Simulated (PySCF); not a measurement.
# From one method to the next for Cl2OTi, part 3 of 3

PySCF 2.14.0; each run moves one setting of the base script, with the edits that it forces. Earlier steps stand in the parts before.

### Step 5. Population analysis

Run 3 changes step after the SCF: tda → analyze.

input.py reads:

```python
from pyscf import gto, dft

mol = gto.M(
    atom='Ti -0.2466 0 -0.1735; O -1.5515 0 -1.0914; Cl -0.6386 0 2.0207; Cl 1.6859 0 -1.284',
    basis='minao',
    charge=0,
    spin=0,
    symmetry=True,
    verbose=4,
)
mf = dft.RKS(mol, xc='pw91')
mf.level_shift = 0.3
mf.kernel()
mf.analyze()
print('orbital energies (hartree):', mf.mo_energy[..., max(0, mol.nelec[1]-3):mol.nelec[0]+3].round(4))
```

On the command line:

```bash
$ OMP_NUM_THREADS=1 python input.py
```

The log of the run:

```text
PySCF version 2.14.0

[INPUT] verbose = 4
[INPUT] num. atoms = 4
[INPUT] num. electrons = 64
[INPUT] charge = 0
[INPUT] spin (= nelec alpha-beta = 2S) = 0
[INPUT] symmetry True subgroup None
[INPUT] Mole.unit = angstrom
[INPUT] Symbol           X                Y                Z      unit          X                Y                Z       unit  Magmom
[INPUT]  1 Ti    -0.246600000000   0.000000000000  -0.173500000000 AA   -0.466006462318   0.000000000000  -0.327867482612 Bohr   0.0
[INPUT]  2 O     -1.551500000000   0.000000000000  -1.091400000000 AA   -2.931910082263   0.000000000000  -2.062447092350 Bohr   0.0
[INPUT]  3 Cl    -0.638600000000   0.000000000000   2.020700000000 AA   -1.206779103147   0.000000000000   3.818569579909 Bohr   0.0
[INPUT]  4 Cl     1.685900000000   0.000000000000  -1.284000000000 AA    3.185889273404   0.000000000000  -2.426408343942 Bohr   0.0

nuclear repulsion = 318.197654418653
point group symmetry = Cs
symmetry origin: [-0.00097734  0.         -0.00071751]
symmetry axis x: [0.81793643 0.         0.57530861]
symmetry axis y: [-0.57530861  0.          0.81793643]
symmetry axis z: [0. 1. 0.]
num. orbitals of irrep A' = 29
num. orbitals of irrep A" = 9
number of shells = 9
number of NR pGTOs = 217
number of NR cGTOs = 38
basis = minao
ecp = {}

******** <class 'pyscf.dft.rks_symm.SymAdaptedRKS'> ********
method = SymAdaptedRKS
initial guess = minao
damping factor = 0
level_shift factor = 0.3
DIIS = <class 'pyscf.scf.diis.CDIIS'>
diis_start_cycle = 1
diis_space = 8
diis_damp = 0
SCF conv_tol = 1e-09
SCF conv_tol_grad = None
SCF max_cycles = 50
direct_scf = True
direct_scf_tol = 1e-13
XC library pyscf.dft.libxc version 7.0.0
    S. Lehtola, C. Steigemann, M. J.T. Oliveira, and M. A.L. Marques.,  SoftwareX 7, 1–5 (2018)
XC functionals = pw91
    J. P. Perdew. In P. Ziesche and H. Eschrig, editors, Proceedings of the 75. WE-Heraeus-Seminar and 21st Annual International Symposium on Electronic Structure of Solids, 11. Berlin, 1991. Akademie Verlag.
    J. P. Perdew, J. A. Chevary, S. H. Vosko, K. A. Jackson, M. R. Pederson, D. J. Singh, and C. Fiolhais.,  Phys. Rev. B 46, 6671 (1992)
    J. P. Perdew, J. A. Chevary, S. H. Vosko, K. A. Jackson, M. R. Pederson, D. J. Singh, and C. Fiolhais.,  Phys. Rev. B 48, 4978 (1993)
    J. P. Perdew. In P. Ziesche and H. Eschrig, editors, Proceedings of the 75. WE-Heraeus-Seminar and 21st Annual International Symposium on Electronic Structure of Solids, 11. Berlin, 1991. Akademie Verlag.
    J. P. Perdew, J. A. Chevary, S. H. Vosko, K. A. Jackson, M. R. Pederson, D. J. Singh, and C. Fiolhais.,  Phys. Rev. B 46, 6671 (1992)
    J. P. Perdew, J. A. Chevary, S. H. Vosko, K. A. Jackson, M. R. Pederson, D. J. Singh, and C. Fiolhais.,  Phys. Rev. B 48, 4978 (1993)
radial grids:
    Treutler-Ahlrichs [JCP 102, 346 (1995); DOI:10.1063/1.469408] (M4) radial grids

becke partition: Becke, JCP 88, 2547 (1988); DOI:10.1063/1.454033
pruning grids: <function nwchem_prune>
grids dens level: 3
symmetrized grids: True
atomic radii adjust function: <function treutler_atomic_radii_adjust>
small_rho_cutoff = 0
Freeze 0 electrons in irreps []
    64 free electrons in irreps A' A"
Set gradient conv threshold to 3.16228e-05
Initial guess from minao.
tot grids = 72752
init E= -1845.40878992367
HOMO (A') = -0.306012182149922  LUMO (A') = -0.0420645582166138  gap/eV = 7.18238
cycle= 1 E= -1844.63099610907  delta_E= 0.778  |g|= 1.07  |ddm|=  2.9
HOMO (A') = -0.248771720128972  LUMO (A") = -0.223263737421165  gap/eV = 0.69411
cycle= 2 E= -1836.47162525373  delta_E= 8.16  |g|= 4.99  |ddm|= 5.16
HOMO (A') = -0.266693104961508  LUMO (A') = 0.00837796840408217  gap/eV = 7.48507
cycle= 3 E= -1839.29723281612  delta_E= -2.83  |g|= 4.69  |ddm|= 1.05
HOMO (A') = -0.275608216038095  LUMO (A') = 0.0305511492684983  gap/eV = 8.33102
cycle= 4 E= -1839.47985298244  delta_E= -0.183  |g|= 4.63  |ddm|= 0.193
HOMO (A') = -0.27470065116095  LUMO (A') = 0.0374528674059393  gap/eV = 8.49413
cycle= 5 E= -1840.46327594875  delta_E= -0.983  |g|= 4.39  |ddm|= 0.365
HOMO (A') = -0.278404342827391  LUMO (A') = 0.0282553867339709  gap/eV = 8.34464
cycle= 6 E= -1840.68304176156  delta_E= -0.22  |g|= 4.34  |ddm|= 0.167
HOMO (A') = -0.276545123870697  LUMO (A") = 0.0359690919767989  gap/eV = 8.50394
cycle= 7 E= -1840.59903149551  delta_E= 0.084  |g|= 4.36  |ddm|= 0.0988
HOMO (A') = -0.277221391533364  LUMO (A') = 0.0414419372717776  gap/eV = 8.67127
cycle= 8 E= -1840.96168944523  delta_E= -0.363  |g|= 4.24  |ddm|= 0.203
HOMO (A') = -0.267419498127746  LUMO (A') = 0.0431297052321887  gap/eV = 8.45047
cycle= 9 E= -1843.48885063695  delta_E= -2.53  |g|= 2.87  |ddm|= 1.13
HOMO (A') = -0.250901123014487  LUMO (A') = 0.130026156985608  gap/eV = 10.36556
cycle= 10 E= -1845.21070728028  delta_E= -1.72  |g|= 0.173  |ddm|= 1.83
HOMO (A') = -0.287435870112393  LUMO (A') = 0.122772591352502  gap/eV = 11.16234
cycle= 11 E= -1845.22406897193  delta_E= -0.0134  |g|= 0.198  |ddm|= 0.42
HOMO (A') = -0.28112590904025  LUMO (A') = 0.103721699338603  gap/eV = 10.47224
cycle= 12 E= -1845.23856152155  delta_E= -0.0145  |g|= 0.0425  |ddm|= 0.263
HOMO (A') = -0.283201952889773  LUMO (A') = 0.107042021254348  gap/eV = 10.61908
cycle= 13 E= -1845.24103707407  delta_E= -0.00248  |g|= 0.0294  |ddm|= 0.126
HOMO (A') = -0.281215512417929  LUMO (A') = 0.106153558184859  gap/eV = 10.54085
cycle= 14 E= -1845.24205202961  delta_E= -0.00101  |g|= 0.0301  |ddm|= 0.0842
HOMO (A') = -0.280921870545442  LUMO (A') = 0.105847794683839  gap/eV = 10.52454
cycle= 15 E= -1845.24260152849  delta_E= -0.000549  |g|= 0.0263  |ddm|= 0.0577
HOMO (A') = -0.280886843893259  LUMO (A') = 0.105732321193424  gap/eV = 10.52044
cycle= 16 E= -1845.2429768148  delta_E= -0.000375  |g|= 0.0146  |ddm|= 0.0419
HOMO (A') = -0.280770779171097  LUMO (A') = 0.105938243540256  gap/eV = 10.52289
cycle= 17 E= -1845.2431508948  delta_E= -0.000174  |g|= 0.00721  |ddm|= 0.0304
HOMO (A') = -0.280639114330686  LUMO (A') = 0.105661092849615  gap/eV = 10.51176
cycle= 18 E= -1845.24323089046  delta_E= -8e-05  |g|= 0.00486  |ddm|= 0.0218
HOMO (A') = -0.280618668107944  LUMO (A') = 0.1056596860609  gap/eV = 10.51117
cycle= 19 E= -1845.24327323579  delta_E= -4.23e-05  |g|= 0.00395  |ddm|= 0.0159
HOMO (A') = -0.280583293329357  LUMO (A') = 0.105686488892326  gap/eV = 10.51094
cycle= 20 E= -1845.24329691134  delta_E= -2.37e-05  |g|= 0.00316  |ddm|= 0.0118
HOMO (A') = -0.280540153993332  LUMO (A') = 0.105646817294034  gap/eV = 10.50868
cycle= 21 E= -1845.24331011965  delta_E= -1.32e-05  |g|= 0.00268  |ddm|= 0.00876
HOMO (A') = -0.280538193891258  LUMO (A') = 0.105649087478552  gap/eV = 10.50869
cycle= 22 E= -1845.24331783039  delta_E= -7.71e-06  |g|= 0.00218  |ddm|= 0.0066
HOMO (A') = -0.280539353553765  LUMO (A') = 0.105673141992875  gap/eV = 10.50938
cycle= 23 E= -1845.24332225833  delta_E= -4.43e-06  |g|= 0.00178  |ddm|= 0.00497
HOMO (A') = -0.280534106046157  LUMO (A') = 0.10564306907062  gap/eV = 10.50842
cycle= 24 E= -1845.24332483818  delta_E= -2.58e-06  |g|= 0.00143  |ddm|= 0.00375
HOMO (A') = -0.280531236716025  LUMO (A') = 0.105636919854002  gap/eV = 10.50817
cycle= 25 E= -1845.24332634659  delta_E= -1.51e-06  |g|= 0.00113  |ddm|= 0.00283
HOMO (A') = -0.280532002122273  LUMO (A') = 0.105642810850252  gap/eV = 10.50835
cycle= 26 E= -1845.2433272299  delta_E= -8.83e-07  |g|= 0.000873  |ddm|= 0.00214
HOMO (A') = -0.280531415489502  LUMO (A') = 0.105642341859254  gap/eV = 10.50832
cycle= 27 E= -1845.24332773897  delta_E= -5.09e-07  |g|= 0.000679  |ddm|= 0.00162
HOMO (A') = -0.280530954790653  LUMO (A') = 0.105640476956054  gap/eV = 10.50826
cycle= 28 E= -1845.24332803313  delta_E= -2.94e-07  |g|= 0.000529  |ddm|= 0.00123
HOMO (A') = -0.28053093808616  LUMO (A') = 0.105640274445893  gap/eV = 10.50825
cycle= 29 E= -1845.24332820433  delta_E= -1.71e-07  |g|= 0.000409  |ddm|= 0.000932
HOMO (A') = -0.280530883809926  LUMO (A') = 0.105639847134648  gap/eV = 10.50824
cycle= 30 E= -1845.24332830364  delta_E= -9.93e-08  |g|= 0.000316  |ddm|= 0.000707
HOMO (A') = -0.280530842783547  LUMO (A') = 0.105639474508757  gap/eV = 10.50823
cycle= 31 E= -1845.24332836125  delta_E= -5.76e-08  |g|= 0.000243  |ddm|= 0.000536
HOMO (A') = -0.280530860388108  LUMO (A') = 0.105639577523886  gap/eV = 10.50823
cycle= 32 E= -1845.24332839465  delta_E= -3.34e-08  |g|= 0.000186  |ddm|= 0.000407
HOMO (A') = -0.280530841058791  LUMO (A') = 0.105639355344933  gap/eV = 10.50823
cycle= 33 E= -1845.24332841392  delta_E= -1.93e-08  |g|= 0.000143  |ddm|= 0.000308
HOMO (A') = -0.280530826032041  LUMO (A') = 0.105639306576968  gap/eV = 10.50822
cycle= 34 E= -1845.24332842511  delta_E= -1.12e-08  |g|= 0.00011  |ddm|= 0.000234
HOMO (A') = -0.280530844533918  LUMO (A') = 0.105639357451345  gap/eV = 10.50823
cycle= 35 E= -1845.24332843157  delta_E= -6.46e-09  |g|= 8.38e-05  |ddm|= 0.000178
HOMO (A') = -0.28053080933294  LUMO (A') = 0.105639256687291  gap/eV = 10.50822
cycle= 36 E= -1845.24332843532  delta_E= -3.74e-09  |g|= 6.39e-05  |ddm|= 0.000135
HOMO (A') = -0.280530813236135  LUMO (A') = 0.105639247853182  gap/eV = 10.50822
cycle= 37 E= -1845.24332843748  delta_E= -2.17e-09  |g|= 4.87e-05  |ddm|= 0.000102
HOMO (A') = -0.280530815307803  LUMO (A') = 0.105639251877727  gap/eV = 10.50822
cycle= 38 E= -1845.24332843873  delta_E= -1.25e-09  |g|= 3.71e-05  |ddm|= 7.76e-05
HOMO (A') = -0.28053081268151  LUMO (A') = 0.105639237397842  gap/eV = 10.50822
cycle= 39 E= -1845.24332843945  delta_E= -7.19e-10  |g|= 2.83e-05  |ddm|= 5.89e-05
HOMO (A') = -0.280532745449183  LUMO (A') = -0.19435451892295  gap/eV = 2.34503
Extra cycle  E= -1845.24332843063  delta_E= 8.82e-09  |g|= 0.000193  |ddm|= 0.000287
converged SCF energy = -1845.24332843063
**** SCF Summaries ****
Total Energy =                       -1845.243328430634165
Nuclear Repulsion Energy =             318.197654418652917
One-electron Energy =                -3173.508426091592810
Two-electron Energy =                 1010.067443242305444
Two-electron Coulomb Energy =         1117.438216379186770
DFT Exchange-Correlation Energy =     -107.370773136881368
HOMO-LUMO gap [eV] =                     2.345028988524315
Wave-function symmetry = A'
occupancy for each irrep:     A'   A"
                              25    7
**** MO energy ****
MO #1 (A' #1), energy= -177.874715962266 occ= 2
MO #2 (A' #2), energy= -100.657495388955 occ= 2
MO #3 (A' #3), energy= -100.657475396297 occ= 2
MO #4 (A' #4), energy= -19.5843658021828 occ= 2
MO #5 (A' #5), energy= -18.7889277235107 occ= 2
MO #6 (A" #1), energy= -16.3809199634876 occ= 2
MO #7 (A' #6), energy= -16.3789078090591 occ= 2
MO #8 (A' #7), energy= -16.372748484623 occ= 2
MO #9 (A' #8), energy= -9.14809287416647 occ= 2
MO #10 (A' #9), energy= -9.14799881219666 occ= 2
MO #11 (A' #10), energy= -6.96967761669089 occ= 2
MO #12 (A' #11), energy= -6.96965285491673 occ= 2
MO #13 (A" #2), energy= -6.96822881936309 occ= 2
MO #14 (A" #3), energy= -6.9682103531314 occ= 2
MO #15 (A' #12), energy= -6.96477442117017 occ= 2
MO #16 (A' #13), energy= -6.96475421115619 occ= 2
MO #17 (A' #14), energy= -2.31707372993892 occ= 2
MO #18 (A' #15), energy= -1.48481527298579 occ= 2
MO #19 (A" #4), energy= -1.47705214133363 occ= 2
MO #20 (A' #16), energy= -1.47386781340843 occ= 2
MO #21 (A' #17), energy= -0.838128976889587 occ= 2
MO #22 (A' #18), energy= -0.741360249903313 occ= 2
MO #23 (A' #19), energy= -0.73495822436965 occ= 2
MO #24 (A' #20), energy= -0.3578798788125 occ= 2
MO #25 (A" #5), energy= -0.348712934176734 occ= 2
MO #26 (A' #21), energy= -0.345582222832512 occ= 2
MO #27 (A' #22), energy= -0.334129311238685 occ= 2
MO #28 (A" #6), energy= -0.316931783848665 occ= 2
MO #29 (A' #23), energy= -0.305597341648006 occ= 2
MO #30 (A" #7), energy= -0.299225967506059 occ= 2
MO #31 (A' #24), energy= -0.289503594381837 occ= 2
MO #32 (A' #25), energy= -0.280532745449183 occ= 2
MO #33 (A' #26), energy= -0.19435451892295 occ= 0
MO #34 (A" #8), energy= -0.18009224526755 occ= 0
MO #35 (A" #9), energy= -0.123098979694816 occ= 0
MO #36 (A' #27), energy= -0.0825078282042167 occ= 0
MO #37 (A' #28), energy= -0.0588049333042387 occ= 0
MO #38 (A' #29), energy= 0.0214502503991016 occ= 0
 ** Mulliken pop on meta-lowdin orthogonal AOs  **
 ** Mulliken pop  **
pop of  0 Ti 1s           2.00000
pop of  0 Ti 2s           1.99999
pop of  0 Ti 3s           1.99981
pop of  0 Ti 4s           0.26770
pop of  0 Ti 2px          2.00000
pop of  0 Ti 2py          2.00000
pop of  0 Ti 2pz          2.00000
pop of  0 Ti 3px          1.99950
pop of  0 Ti 3py          2.00000
pop of  0 Ti 3pz          1.99975
pop of  0 Ti 3dxy         0.56916
pop of  0 Ti 3dyz         0.50120
pop of  0 Ti 3dz^2        0.59377
pop of  0 Ti 3dxz         0.71304
pop of  0 Ti 3dx2-y2      0.47423
pop of  1 O 1s            2.00000
pop of  1 O 2s            1.85779
pop of  1 O 2px           1.47135
pop of  1 O 2py           1.41766
pop of  1 O 2pz           1.50896
pop of  2 Cl 1s           2.00000
pop of  2 Cl 2s           1.99999
pop of  2 Cl 3s           1.92907
pop of  2 Cl 2px          1.99999
pop of  2 Cl 2py          1.99998
pop of  2 Cl 2pz          1.99998
pop of  2 Cl 3px          1.90761
pop of  2 Cl 3py          1.75602
pop of  2 Cl 3pz          1.72044
pop of  3 Cl 1s           2.00000
pop of  3 Cl 2s           1.99999
pop of  3 Cl 3s           1.92906
pop of  3 Cl 2px          1.99998
pop of  3 Cl 2py          1.99998
pop of  3 Cl 2pz          1.99999
pop of  3 Cl 3px          1.74728
pop of  3 Cl 3py          1.75601
pop of  3 Cl 3pz          1.88075
 ** Mulliken atomic charges  **
charge of    0Ti =      0.88186
charge of    1O =     -0.25575
charge of    2Cl =     -0.31307
charge of    3Cl =     -0.31303
Dipole moment(X, Y, Z, Debye): -0.05096, -0.00000, -0.03621
orbital energies (hartree): [-0.2992 -0.2895 -0.2805 -0.1944 -0.1801 -0.1231]
```

Wall time 21 s (1 thread of Arm Neoverse N1, shared host).

This run: E(SCF) = -1845.243328 Eh (no change), μ = 0.06 D.

### Step 6. MP2 (RHF)

Run 4 changes step after the SCF: tda → mp2; SCF type: RKS → RHF; functional: pw91 → none (Hartree–Fock).

input.py reads:

```python
from pyscf import gto, scf, mp

mol = gto.M(
    atom='Ti -0.2466 0 -0.1735; O -1.5515 0 -1.0914; Cl -0.6386 0 2.0207; Cl 1.6859 0 -1.284',
    basis='minao',
    charge=0,
    spin=0,
    symmetry=True,
    verbose=4,
)
mf = scf.RHF(mol)
mf.level_shift = 0.3
mf.kernel()
mp.MP2(mf).kernel()
mf.dip_moment()
print('orbital energies (hartree):', mf.mo_energy[..., max(0, mol.nelec[1]-3):mol.nelec[0]+3].round(4))
```

On the command line:

```bash
$ OMP_NUM_THREADS=1 python input.py
```

The log of the run:

```text
PySCF version 2.14.0

[INPUT] verbose = 4
[INPUT] num. atoms = 4
[INPUT] num. electrons = 64
[INPUT] charge = 0
[INPUT] spin (= nelec alpha-beta = 2S) = 0
[INPUT] symmetry True subgroup None
[INPUT] Mole.unit = angstrom
[INPUT] Symbol           X                Y                Z      unit          X                Y                Z       unit  Magmom
[INPUT]  1 Ti    -0.246600000000   0.000000000000  -0.173500000000 AA   -0.466006462318   0.000000000000  -0.327867482612 Bohr   0.0
[INPUT]  2 O     -1.551500000000   0.000000000000  -1.091400000000 AA   -2.931910082263   0.000000000000  -2.062447092350 Bohr   0.0
[INPUT]  3 Cl    -0.638600000000   0.000000000000   2.020700000000 AA   -1.206779103147   0.000000000000   3.818569579909 Bohr   0.0
[INPUT]  4 Cl     1.685900000000   0.000000000000  -1.284000000000 AA    3.185889273404   0.000000000000  -2.426408343942 Bohr   0.0

nuclear repulsion = 318.197654418653
point group symmetry = Cs
symmetry origin: [-0.00097734  0.         -0.00071751]
symmetry axis x: [0.81793643 0.         0.57530861]
symmetry axis y: [-0.57530861  0.          0.81793643]
symmetry axis z: [0. 1. 0.]
num. orbitals of irrep A' = 29
num. orbitals of irrep A" = 9
number of shells = 9
number of NR pGTOs = 217
number of NR cGTOs = 38
basis = minao
ecp = {}

******** <class 'pyscf.scf.hf_symm.SymAdaptedRHF'> ********
method = SymAdaptedRHF
initial guess = minao
damping factor = 0
level_shift factor = 0.3
DIIS = <class 'pyscf.scf.diis.CDIIS'>
diis_start_cycle = 1
diis_space = 8
diis_damp = 0
SCF conv_tol = 1e-09
SCF conv_tol_grad = None
SCF max_cycles = 50
direct_scf = True
direct_scf_tol = 1e-13
Freeze 0 electrons in irreps []
    64 free electrons in irreps A' A"
Set gradient conv threshold to 3.16228e-05
Initial guess from minao.
init E= -1842.16002216574
HOMO (A') = -0.375535287060949  LUMO (A') = 0.072603029945934  gap/eV = 12.19446
cycle= 1 E= -1841.69560547249  delta_E= 0.464  |g|= 0.945  |ddm|= 2.83
HOMO (A') = -0.333596429001861  LUMO (A') = -0.0910438848717361  gap/eV = 6.60019
cycle= 2 E= -1841.61821545597  delta_E= 0.0774  |g|= 1.69  |ddm|= 2.74
HOMO (A') = -0.435937850316084  LUMO (A') = 0.149827064772344  gap/eV = 15.93948
cycle= 3 E= -1842.08379720008  delta_E= -0.466  |g|= 0.902  |ddm|= 0.631
HOMO (A') = -0.442310324321633  LUMO (A') = 0.25203698247761  gap/eV = 18.89415
cycle= 4 E= -1842.25662342711  delta_E= -0.173  |g|= 0.333  |ddm|= 0.478
HOMO (A') = -0.437067665670614  LUMO (A') = 0.258124756636024  gap/eV = 18.91715
cycle= 5 E= -1842.2851807797  delta_E= -0.0286  |g|= 0.0967  |ddm|= 0.233
HOMO (A') = -0.438230119317722  LUMO (A') = 0.262537442252774  gap/eV = 19.06886
cycle= 6 E= -1842.28818600166  delta_E= -0.00301  |g|= 0.0258  |ddm|= 0.0894
HOMO (A') = -0.43905488557122  LUMO (A') = 0.26103795645235  gap/eV = 19.05050
cycle= 7 E= -1842.28857853745  delta_E= -0.000393  |g|= 0.013  |ddm|= 0.0468
HOMO (A') = -0.439012329761938  LUMO (A') = 0.261058121943383  gap/eV = 19.04989
cycle= 8 E= -1842.28871453777  delta_E= -0.000136  |g|= 0.00568  |ddm|= 0.0327
HOMO (A') = -0.438980975698882  LUMO (A') = 0.261258552384524  gap/eV = 19.05449
cycle= 9 E= -1842.28875371604  delta_E= -3.92e-05  |g|= 0.00199  |ddm|= 0.0228
HOMO (A') = -0.438994293793685  LUMO (A') = 0.261274746511739  gap/eV = 19.05529
cycle= 10 E= -1842.28875900442  delta_E= -5.29e-06  |g|= 0.000766  |ddm|= 0.00841
HOMO (A') = -0.438989017450514  LUMO (A') = 0.261248564208962  gap/eV = 19.05444
cycle= 11 E= -1842.28875993172  delta_E= -9.27e-07  |g|= 0.000378  |ddm|= 0.00336
HOMO (A') = -0.438992293461357  LUMO (A') = 0.261279924764398  gap/eV = 19.05538
cycle= 12 E= -1842.28876023296  delta_E= -3.01e-07  |g|= 0.000216  |ddm|= 0.00173
HOMO (A') = -0.438978607451941  LUMO (A') = 0.261251022717511  gap/eV = 19.05422
cycle= 13 E= -1842.28876037773  delta_E= -1.45e-07  |g|= 0.000116  |ddm|= 0.00144
HOMO (A') = -0.438985321070391  LUMO (A') = 0.261276926044045  gap/eV = 19.05511
cycle= 14 E= -1842.28876042567  delta_E= -4.79e-08  |g|= 6.6e-05  |ddm|= 0.000891
HOMO (A') = -0.438984219439119  LUMO (A') = 0.261275977306241  gap/eV = 19.05505
cycle= 15 E= -1842.28876044253  delta_E= -1.69e-08  |g|= 3.3e-05  |ddm|= 0.000603
HOMO (A') = -0.438984184093043  LUMO (A') = 0.261279961607138  gap/eV = 19.05516
cycle= 16 E= -1842.2887604462  delta_E= -3.67e-09  |g|= 1.65e-05  |ddm|= 0.000305
HOMO (A') = -0.438984174875899  LUMO (A') = 0.261280823772079  gap/eV = 19.05518
cycle= 17 E= -1842.28876044677  delta_E= -5.72e-10  |g|= 8.15e-06  |ddm|= 0.000122
HOMO (A') = -0.438984015989413  LUMO (A') = -0.0387201396417892  gap/eV = 10.89173
Extra cycle  E= -1842.28876044686  delta_E= -8.78e-11  |g|= 4.67e-06  |ddm|= 2.45e-05
converged SCF energy = -1842.28876044686

******** <class 'pyscf.mp.mp2.RMP2'> ********
nocc = 32, nmo = 38
E(RMP2) = -1842.59277491542  E_corr = -0.304014468556832
E(SCS-RMP2) = -1842.56743574479  E_corr = -0.27867529793581
E_corr(same-spin) = -0.0993946896142939
E_corr(oppo-spin) = -0.204619778942538
Dipole moment(X, Y, Z, Debye): -0.69461, -0.00000, -0.48915
orbital energies (hartree): [-0.4517 -0.4446 -0.439  -0.0387 -0.0068  0.0425]
```

It took 4.4 s on 1 thread of Arm Neoverse N1, shared host.

Result: E(SCF) = -1842.288760 Eh, E(MP2) − E(SCF) = -0.30401 Eh, μ = 0.85 D (of the SCF density).

### Step 7. All runs together

The summary covers parts 1 to 3.

| run | E(SCF) (hartree) | from base (eV) | cycles | gap (eV) | SCF dipole (D) | after the SCF |
| --- | --- | --- | --- | --- | --- | --- |
| base | -1845.243328 | 0 | 39 | 2.34 | 0.06 | lowest root found 2.39 eV |
| m06l | -1845.201433 | not comparable | 35 | 2.97 | 0.23 | lowest root found 3.02 eV |
| MP2 (RHF) | -1842.288760 | not comparable | 17 | 10.89 | 0.85 | MP2 correlation -8.208 eV, core frozen |
| population analysis | -1845.243328 | 0.0000 | 39 | 2.34 | 0.06 | n/a |
| MP2 (RHF) | -1842.288760 | not comparable | 17 | 10.89 | 0.85 | MP2 correlation -8.273 eV |

Wall time on 1 thread of Arm Neoverse N1, shared host, start-up included: base 28 s; m06l 44 s; MP2 (RHF) 4.4 s; population analysis 21 s; MP2 (RHF) 4.4 s.

What this shows: A lower total energy from another functional means nothing by itself.
